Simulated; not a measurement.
**HBrCl (doublet): correlated methods under varied settings at distance Br1–H2 along a hydrogen transfer = 1.964 Å**

Aim: run HBrCl (doublet) at one geometry under a spread of methods and options, and see what each costs and gives.

Computed with an electronic-structure code, Gaussian basis. Level: the settings change from run to run.

11 further runs of the same task are left out: 1 for a mislabelled method, 10 that didn't finish.

## (1) The system

The geometry derives from fragments relaxed apart (PBE0/def2-TZVP) and kept rigid, so it is no stationary point. A hydrogen atom is moved between rigid fragments. No spin-orbit coupling is included. The filled d shell of Br may be among the frozen orbitals whatever the setting's name suggests; the logs give the count.

3 atoms, charge 0, spin multiplicity 2.

Atoms are counted from 1 here; the program's logs count them from 0.

Bond lengths: H2–Cl3 1.567 Å.

## (2) MRCISD+Q(relaxed)(13,8)/STO-3G

Input file in.yaml:

```yaml
crystal:
  periodic: [false, false, false]
  atoms:
    - {symbol: Br, position_ang: [0.000000, 0.000000, -1.831667]}
    - {symbol: H, position_ang: [0.000000, 0.000000, 0.132333]}
    - {symbol: Cl, position_ang: [0.000000, 0.000000, 1.699333]}
basis:
  gaussian: {orbitals: STO-3G, fitting: {mean_field: def2-universal-jkfit}}
magnetization: {spin_polarized: false, initial_magnetization: 1}
hamiltonian: {pseudopotentials: {relativity: none}}
correlation: {method: fic_mrcisd_q_relaxed, electrons: valence, active_space: {window: {electrons: 13, orbitals: 8}, states: [{multiplicity: 2, weights: [1, 1, 0.5, 1]}], root: 3}}
accuracy: high
```

Launch:

```console
> dft run in.yaml --threads 1 --pin off --events-out ev --progress --plain --max-ram 2393MiB
```

What it wrote:

```text
Functional definition: HF
  name "HF"
  cite "Fock, Z. Phys. 61, 126 (1930) doi:10.1007/BF01340294"
  parent pbe
  exchange = exact_x
  correlation = 0
412 factors; integrals over basis functions are off by at most 1.8e-2 eV
mean field evaluation 1: about -81626.4538 eV, gradient 1.1e1 eV
mean field evaluation 2: about -81627.3607 eV, gradient 1.6e0 eV
mean field evaluation 4: about -81627.3875 eV, gradient 2.7e-1 eV
mean field evaluation 8: about -81627.3735 eV, gradient 9.7e-1 eV
mean field evaluation 16: about -81627.0027 eV, gradient 4.8e-7 eV
mean field evaluation 32: about -81627.3576 eV, gradient 4.7e-1 eV
mean field -81627.38990125 eV, -2999.7512498389 hartree, gradient 4.8e-9 eV, S^2 0.750000; 9 other end points of the search recorded, 0 dependent functions left out
reference -81627.38990125 eV, -2999.7512498389 hartree; 27, 26 occupied and 1, 2 virtual orbitals, 412 factors
state -81628.07043484 eV, -2999.7762589870 hartree
state -81628.07003373 eV, -2999.7762442464 hartree
state -81627.94409836 eV, -2999.7716162070 hartree
state -81625.38295037 eV, -2999.6774957543 hartree
contracted CI cycle   1: correlation -0.00000000 eV, -0.0000000000 hartree, residual 3.32e-1 eV
contracted CI cycle   2: correlation -0.00332149 eV, -0.0001220626 hartree, residual 9.86e-2 eV
contracted CI cycle   3: correlation -0.00342082 eV, -0.0001257129 hartree, residual 9.47e-3 eV
contracted CI cycle   4: correlation -0.00342206 eV, -0.0001257585 hartree, residual 1.21e-3 eV
contracted CI cycle   5: correlation -0.00342209 eV, -0.0001257594 hartree, residual 2.66e-4 eV
contracted CI cycle   6: correlation -0.00342209 eV, -0.0001257595 hartree, residual 1.36e-4 eV
contracted CI cycle   7: correlation -0.00342209 eV, -0.0001257595 hartree, residual 4.14e-5 eV
state -81628.07043484 eV, -2999.7762589870 hartree; corrected -81628.07385732 eV, -2999.7763847609 hartree
contracted CI cycle   1: correlation 0.00000000 eV, 0.0000000000 hartree, residual 3.37e-1 eV
contracted CI cycle   2: correlation -0.00357288 eV, -0.0001313009 hartree, residual 1.04e-1 eV
contracted CI cycle   3: correlation -0.00376004 eV, -0.0001381790 hartree, residual 2.32e-2 eV
contracted CI cycle   4: correlation -0.00379606 eV, -0.0001395027 hartree, residual 2.31e-2 eV
contracted CI cycle   5: correlation -0.00381824 eV, -0.0001403178 hartree, residual 1.51e-2 eV
contracted CI cycle   6: correlation -0.00382264 eV, -0.0001404795 hartree, residual 2.99e-3 eV
contracted CI cycle   7: correlation -0.00382283 eV, -0.0001404865 hartree, residual 7.28e-4 eV
contracted CI cycle   8: correlation -0.00382284 eV, -0.0001404869 hartree, residual 1.72e-4 eV
contracted CI cycle   9: correlation -0.00382284 eV, -0.0001404869 hartree, residual 5.34e-5 eV
state -81628.07003373 eV, -2999.7762442464 hartree; corrected -81628.07385743 eV, -2999.7763847647 hartree
contracted CI cycle   1: correlation 0.00000000 eV, 0.0000000000 hartree, residual 3.59e-1 eV
contracted CI cycle   2: correlation -0.00419586 eV, -0.0001541951 hartree, residual 1.41e-1 eV
contracted CI cycle   3: correlation -0.00441774 eV, -0.0001623490 hartree, residual 1.99e-2 eV
contracted CI cycle   4: correlation -0.00442689 eV, -0.0001626852 hartree, residual 9.09e-3 eV
contracted CI cycle   5: correlation -0.00442870 eV, -0.0001627519 hartree, residual 2.53e-3 eV
contracted CI cycle   6: correlation -0.00442886 eV, -0.0001627576 hartree, residual 7.93e-4 eV
contracted CI cycle   7: correlation -0.00442887 eV, -0.0001627580 hartree, residual 2.13e-4 eV
contracted CI cycle   8: correlation -0.00442887 eV, -0.0001627581 hartree, residual 8.18e-5 eV
contracted CI cycle   9: correlation -0.00442887 eV, -0.0001627581 hartree, residual 4.55e-5 eV
state -81627.94409836 eV, -2999.7716162070 hartree; corrected -81627.94852802 eV, -2999.7717789939 hartree
contracted CI cycle   1: correlation 0.00000000 eV, 0.0000000000 hartree, residual 1.93e-1 eV
contracted CI cycle   2: correlation -0.00060490 eV, -0.0000222298 hartree, residual 3.86e-2 eV
contracted CI cycle   3: correlation -0.00061383 eV, -0.0000225577 hartree, residual 1.56e-2 eV
contracted CI cycle   4: correlation -0.00061754 eV, -0.0000226943 hartree, residual 2.70e-3 eV
contracted CI cycle   5: correlation -0.00061739 eV, -0.0000226886 hartree, residual 3.73e-3 eV
contracted CI cycle   6: correlation -0.00061758 eV, -0.0000226957 hartree, residual 1.13e-3 eV
contracted CI cycle   7: correlation -0.00061761 eV, -0.0000226969 hartree, residual 4.73e-4 eV
contracted CI cycle   8: correlation -0.00061762 eV, -0.0000226970 hartree, residual 1.51e-4 eV
contracted CI cycle   9: correlation -0.00061762 eV, -0.0000226970 hartree, residual 4.64e-5 eV
state -81625.38295037 eV, -2999.6774957543 hartree; corrected -81625.38356799 eV, -2999.6775184516 hartree
Total energy: -81625.38356799 eV, -2999.6775184516 hartree
```

Wall time 7.5 s (1 thread of Intel Xeon Platinum 8488C, shared host).

From the report: 114 determinants; active occupations (of the averaged states) 2.00, 2.00, 1.96, 1.78, 1.72, 1.71, 1.71, 0.12.

## (3) CCSD on UHF/aug-cc-pVDZ

Input file in.yaml:

```yaml
crystal:
  periodic: [false, false, false]
  atoms:
    - {symbol: Br, position_ang: [0.000000, 0.000000, -1.831667]}
    - {symbol: H, position_ang: [0.000000, 0.000000, 0.132333]}
    - {symbol: Cl, position_ang: [0.000000, 0.000000, 1.699333]}
basis:
  gaussian: {orbitals: aug-cc-pVDZ}
magnetization: {spin_polarized: true, initial_magnetization: 1}
correlation: {method: ccsd, electrons: outside_noble_gas}
scf: {lower_state_search: off}
output: {forces: true}
```

Same command.

What it wrote, shortened:

```text
Functional definition: HF
  name "HF"
  cite "Fock, Z. Phys. 61, 126 (1930) doi:10.1007/BF01340294"
  parent pbe
[...]
744 factors; integrals over basis functions are off by at most 1.5e-3 eV
[...]
mean field -82516.46114884 eV, -3032.4240155535 hartree, gradient 3.1e-6 eV, S^2 0.757245; 0 other end points of the search recorded, 0 dependent functions left out
19 core orbitals not correlated: weight in the atoms' cores, before any rotation towards them, 1.000 or more for the frozen orbitals, at most 0.000 for the correlated occupied ones
reference -82516.46114884 eV, -3032.4240155535 hartree; 8, 7 occupied and 45, 46 virtual orbitals, 744 factors
second order -7.35481219 eV of doubles, -0.00000000 eV of singles
cycle   1  -7.95194750 eV  change   -6.0e-1 eV  update   5.7e-2
[...]
cycle  16  -8.15522215 eV  change    4.5e-8 eV  update   1.1e-7
[...]
Total energy: -82524.61637098 eV, -3032.7237144396 hartree
Atom 0 at     0.000000     0.000000    -1.831667 Å, force    -0.000000    -0.000000    -0.608559 eV/Å
Atom 1 at     0.000000     0.000000     0.132333 Å, force     0.000000     0.000000     3.996277 eV/Å
Atom 2 at     0.000000     0.000000     1.699333 Å, force    -0.000000     0.000000    -3.387717 eV/Å
Dipole moment:    -0.000000    -0.000000    -0.746629 e Å
Checks for a lower state left out: starts, cluster_reference, orbital_swaps, neighbouring_geometries, increment
```

Wall time 9 s (1 thread of Intel Xeon Platinum 8488C, shared host); peak memory 0.28 GiB.

From the report: ⟨S²⟩ of the determinant 0.757 (pure doublet: 0.75); correlation -8.1552 eV; T1 0.011; largest double amplitude 0.03.

## (4) CCSD(T) on UHF/cc-pVDZ

Input file in.yaml:

```yaml
crystal:
  periodic: [false, false, false]
  atoms:
    - {symbol: Br, position_ang: [0.000000, 0.000000, -1.831667]}
    - {symbol: H, position_ang: [0.000000, 0.000000, 0.132333]}
    - {symbol: Cl, position_ang: [0.000000, 0.000000, 1.699333]}
basis:
  gaussian: {orbitals: cc-pVDZ, fitting: {mean_field: def2-universal-jkfit}}
magnetization: {spin_polarized: true, initial_magnetization: 1}
correlation: {method: ccsd_t, electrons: outside_noble_gas, diis_vectors: 12}
```

Same command.

What it wrote, shortened:

```text
Functional definition: HF
  name "HF"
  cite "Fock, Z. Phys. 61, 126 (1930) doi:10.1007/BF01340294"
  parent pbe
[...]
412 factors; integrals over basis functions are off by at most 2.3e-1 eV
[...]
mean field -82516.27403417 eV, -3032.4171392163 hartree, gradient 1.5e-6 eV, S^2 0.756579; 11 other end points of the search recorded, 0 dependent functions left out
determinant -82516.27403417 eV, -3032.4171392163 hartree, with singles and doubles -82523.81537296 eV, -3032.6942783052 hartree
determinant -82516.13156496 eV, -3032.4119035694 hartree, with singles and doubles -82523.74999511 eV, -3032.6918757137 hartree
determinant -82514.72336404 eV, -3032.3601531402 hartree, with singles and doubles -82522.26234446 eV, -3032.6372055605 hartree
determinant -82514.51387737 eV, -3032.3524546471 hartree, with singles and doubles -82522.69311081 eV, -3032.6530359317 hartree
determinant -82516.27403417 eV, -3032.4171392163 hartree, with singles and doubles -82523.81580052 eV, -3032.6942940176 hartree
determinant -82516.13156496 eV, -3032.4119035694 hartree, with singles and doubles -82523.75020297 eV, -3032.6918833521 hartree
19 core orbitals not correlated: weight in the atoms' cores, before any rotation towards them, 1.000 or more for the frozen orbitals, at most 0.000 for the correlated occupied ones
reference -82516.27403417 eV, -3032.4171392163 hartree; 8, 7 occupied and 23, 24 virtual orbitals, 412 factors
second order -6.74365450 eV of doubles, -0.00000000 eV of singles
cycle   1  -7.54176699 eV  change   -6.4e-7 eV  update   8.6e-7
perturbative correction -0.12321771 eV, -0.0045281673 hartree
Total energy: -82523.93901886 eV, -3032.6988222083 hartree
```

Wall time 11 s (1 thread of Intel Xeon Platinum 8488C, shared host).

From the report: ⟨S²⟩ of the determinant 0.757 (pure doublet: 0.75); correlation -7.6650 eV; T1 0.009; largest double amplitude 0.06.

## (5) BCCD(T) on ROHF/6-31G

Input file in.yaml:

```yaml
crystal:
  periodic: [false, false, false]
  atoms:
    - {symbol: Br, position_ang: [0.000000, 0.000000, -1.831667]}
    - {symbol: H, position_ang: [0.000000, 0.000000, 0.132333]}
    - {symbol: Cl, position_ang: [0.000000, 0.000000, 1.699333]}
basis:
  gaussian: {orbitals: 6-31G}
magnetization: {spin_polarized: false, initial_magnetization: 1}
correlation: {method: bccd_t, electrons: outside_noble_gas, diis_vectors: 4}
accuracy: high
```

The command is unchanged.

What it wrote, shortened:

```text
Functional definition: HF
  name "HF"
  cite "Fock, Z. Phys. 61, 126 (1930) doi:10.1007/BF01340294"
  parent pbe
[...]
682 factors; integrals over basis functions are off by at most 4.1e-9 eV
[...]
mean field -82506.09843010 eV, -3032.0431926642 hartree, gradient 5.6e-8 eV, S^2 0.750000; 13 other end points of the search recorded, 0 dependent functions left out
[...]
determinant -82506.09843010 eV, -3032.0431926642 hartree, with singles and doubles -82508.71092830 eV, -3032.1392002021 hartree
determinant -82505.89592311 eV, -3032.0357506693 hartree, with singles and doubles -82508.74988307 eV, -3032.1406317633 hartree
determinant -82504.60557215 eV, -3031.9883311462 hartree, with singles and doubles -82507.14844830 eV, -3032.0817801213 hartree
determinant -82504.00129838 eV, -3031.9661244949 hartree, with singles and doubles -82507.44223623 eV, -3032.0925766286 hartree
determinant -82506.09843010 eV, -3032.0431926642 hartree, with singles and doubles -82508.72913010 eV, -3032.1398691059 hartree
determinant -82505.89592311 eV, -3032.0357506693 hartree, with singles and doubles -82508.76741765 eV, -3032.1412761475 hartree
[...]
19 core orbitals not correlated: weight in the atoms' cores, before any rotation towards them, 1.000 or more for the frozen orbitals, at most 0.000 for the correlated occupied ones
reference -82505.89592311 eV, -3032.0357506693 hartree; 8, 7 occupied and 17, 18 virtual orbitals, 682 factors
second order -2.30685459 eV of doubles, -0.04631627 eV of singles
cycle   1  -2.87663845 eV  change   -5.1e-3 eV  update   1.1e-2
[...]
cycle  22  -2.86784279 eV  change  -3.8e-10 eV  update   1.3e-9
perturbative correction -0.03950085 eV, -0.0014516294 hartree
Total energy: -82508.80326675 eV, -3032.1425935774 hartree
```

It took 7 s on 1 thread of Intel Xeon Platinum 8488C, shared host.

From the report: correlation -2.9073 eV; largest double amplitude 0.11.

## (6) MP2 on UHF/cc-pVDZ

Input file in.yaml:

```yaml
crystal:
  periodic: [false, false, false]
  atoms:
    - {symbol: Br, position_ang: [0.000000, 0.000000, -1.831667]}
    - {symbol: H, position_ang: [0.000000, 0.000000, 0.132333]}
    - {symbol: Cl, position_ang: [0.000000, 0.000000, 1.699333]}
basis:
  gaussian: {orbitals: cc-pVDZ}
magnetization: {spin_polarized: true, initial_magnetization: 1}
correlation: {method: mp2, electrons: valence}
```

The command is unchanged.

What it wrote, shortened:

```text
Functional definition: HF
  name "HF"
  cite "Fock, Z. Phys. 61, 126 (1930) doi:10.1007/BF01340294"
  parent pbe
[...]
555 factors; integrals over basis functions are off by at most 1.7e-3 eV
[...]
mean field -82516.27545321 eV, -3032.4171913651 hartree, gradient 2.3e-6 eV, S^2 0.756579; 10 other end points of the search recorded, 0 dependent functions left out
14 core orbitals not correlated: weight in the atoms' cores, before any rotation towards them, 1.000 or more for the frozen orbitals, at most 0.000 for the correlated occupied ones
reference -82516.27545321 eV, -3032.4171913651 hartree; 13, 12 occupied and 23, 24 virtual orbitals, 555 factors
second order -7.08671293 eV of doubles, -0.00000000 eV of singles
Total energy: -82523.36216614 eV, -3032.6776232616 hartree
```

Wall time 3.2 s (1 thread of Intel Xeon Platinum 8488C, shared host).

From the report: ⟨S²⟩ of the determinant 0.757 (pure doublet: 0.75).

## (7) NEVPT2(1,2)/def2-SVP

Input file in.yaml:

```yaml
crystal:
  periodic: [false, false, false]
  atoms:
    - {symbol: Br, position_ang: [0.000000, 0.000000, -1.831667]}
    - {symbol: H, position_ang: [0.000000, 0.000000, 0.132333]}
    - {symbol: Cl, position_ang: [0.000000, 0.000000, 1.699333]}
basis:
  gaussian: {orbitals: def2-SVP}
magnetization: {spin_polarized: false, initial_magnetization: 1}
correlation: {method: sc_nevpt2, electrons: outside_noble_gas, active_space: {window: {electrons: 1, orbitals: 2}, states: [{multiplicity: 2, weights: [0.5, 1]}], root: 1}}
scf: {lower_state_search: light}
```

Same command.

What it wrote, shortened:

```text
Functional definition: HF
  name "HF"
  cite "Fock, Z. Phys. 61, 126 (1930) doi:10.1007/BF01340294"
  parent pbe
[...]
822 factors; integrals over basis functions are off by at most 1.7e-7 eV
[...]
mean field -82504.20908893 eV, -3031.9737606569 hartree, gradient 7.3e-6 eV, S^2 0.750000; 12 other end points of the search recorded, 0 dependent functions left out
reference -82504.20908893 eV, -3031.9737606569 hartree; 27, 26 occupied and 28, 29 virtual orbitals, 822 factors
state -82503.59015014 eV, -3031.9510150756 hartree
state -82494.52148294 eV, -3031.6177477030 hartree
state -82503.59015014 eV, -3031.9510150756 hartree; corrected -82511.04161257 eV, -3032.2248512693 hartree
state -82494.52148294 eV, -3031.6177477030 hartree; corrected -82504.34836161 eV, -3031.9788788333 hartree
WARN: the results are in doubt because second-order terms overshoot by 3.7e-2 eV; their orbitals belong in the active space
Total energy: -82504.34836161 eV, -3031.9788788333 hartree
In doubt: second-order terms overshoot by 3.7e-2 eV; their orbitals belong in the active space
```

Run time: 8.5 s. Hardware: 1 thread of Intel Xeon Platinum 8488C, shared host.

From the report: 2 determinants; active occupations (of the averaged states) 0.67, 0.33. Mind the lines of doubt at the end of the log.

## (8) NEVPT2(3,9)/6-31G

Input file in.yaml:

```yaml
crystal:
  periodic: [false, false, false]
  atoms:
    - {symbol: Br, position_ang: [0.000000, 0.000000, -1.831667]}
    - {symbol: H, position_ang: [0.000000, 0.000000, 0.132333]}
    - {symbol: Cl, position_ang: [0.000000, 0.000000, 1.699333]}
basis:
  gaussian: {orbitals: 6-31G, point_charges: [{charge: -0.50, position_ang: [2.531, -0.671, 0.568]}]}
magnetization: {spin_polarized: false, initial_magnetization: 1}
correlation: {method: sc_nevpt2, electrons: outside_noble_gas, active_space: {window: {electrons: 3, orbitals: 9}}}
output: {forces: true}
```

Launched as before.

What it wrote, shortened:

```text
Functional definition: HF
  name "HF"
  cite "Fock, Z. Phys. 61, 126 (1930) doi:10.1007/BF01340294"
  parent pbe
[...]
434 factors; integrals over basis functions are off by at most 8.2e-4 eV
[...]
mean field -82506.16715626 eV, -3032.0457183037 hartree, gradient 1.9e-6 eV, S^2 0.750000; 12 other end points of the search recorded, 0 dependent functions left out
reference -82506.16715626 eV, -3032.0457183037 hartree; 27, 26 occupied and 17, 18 virtual orbitals, 434 factors
state -82506.87724925 eV, -3032.0718137400 hartree
state -82506.87724925 eV, -3032.0718137400 hartree; corrected -82508.49092261 eV, -3032.1311151422 hartree
state -82506.87714748 eV, -3032.0718099999 hartree
state -82506.87714748 eV, -3032.0718099999 hartree; corrected -82508.56071557 eV, -3032.1336799860 hartree
state -82506.87714748 eV, -3032.0718099999 hartree; corrected -82508.56071557 eV, -3032.1336799860 hartree
the orbitals are reached from a further start. From the first start the search ends at -82506.87721182 eV, -3032.0718123643 hartree
WARN: 3 active orbitals are nearly empty or full. The corrections depend on them more than the energy does, and are more stable in an active space without them
[...]
WARN: the results are in doubt because another end's mean lies 0.000 eV lower, and its corrected mean 0.070 eV higher
Total energy: -82508.56071557 eV, -3032.1336799860 hartree
Atom 0 at     0.000000     0.000000    -1.831667 Å, force     0.038304    -0.010155    -0.437130 eV/Å
Atom 1 at     0.000000     0.000000     0.132333 Å, force     0.245210    -0.065008     2.878579 eV/Å
Atom 2 at     0.000000     0.000000     1.699333 Å, force    -0.162758     0.043149    -2.290169 eV/Å
Dipole moment:     0.043738    -0.011595    -0.299082 e Å
In doubt: another end's mean lies 0.000 eV lower, and its corrected mean 0.070 eV higher
```

It took 31 s on 1 thread of Intel Xeon Platinum 8488C, shared host.

From the report: 324 determinants; active occupations 1.93, 1.00, 0.06, 0.00, 0.00, 0.00, 0.00, 0.00, 0.00. The program marks this result as in doubt; its last lines say why.

## (9) All runs side by side

Where basis and cores are those of an earlier UCCSDT(Q)/cc-pVDZ run (-82523.9694 eV), and the state is the same kind, the miss against it is given. † marks a result that the program doubts.

| level | correlated | functions | energy (eV) | from UCCSDT(Q) (meV) | time |
| --- | --- | --- | --- | --- | --- |
| MRCISD+Q(relaxed)(13,8)/STO-3G (excited root 3 of an average) | valence | 28 | -81625.3836 |  | 7.5 s |
| CCSD on UHF/aug-cc-pVDZ | outside noble gas | 72 | -82524.6164 |  | 9 s |
| CCSD(T) on UHF/cc-pVDZ | outside noble gas | 50 | -82523.9390 | 30.4 | 11 s |
| BCCD(T) on ROHF/6-31G | outside noble gas | 44 | -82508.8033 |  | 7 s |
| MP2 on UHF/cc-pVDZ | valence | 50 | -82523.3622 |  | 3.2 s |
| NEVPT2(1,2)/def2-SVP (excited root 1 of an average) † | outside noble gas | 55 | -82504.3484 |  | 8.5 s |
| NEVPT2(3,9)/6-31G (beside a point charge) † | outside noble gas | 44 | -82508.5607 |  | 31 s |

## (10) Results

| quantity | value |
| --- | --- |
| runs | 7 |
| quickest | MP2 on UHF/cc-pVDZ, 3.2 s |
| slowest | NEVPT2(3,9)/6-31G (beside a point charge) †, 31 s |

What this shows: Total energies in different bases, with other cores or another treatment of relativity can't be set against each other. NEVPT2(3,9)/6-31G (beside a point charge) † took 9 times as long as MP2 on UHF/cc-pVDZ; the jobs differ in more than the method.
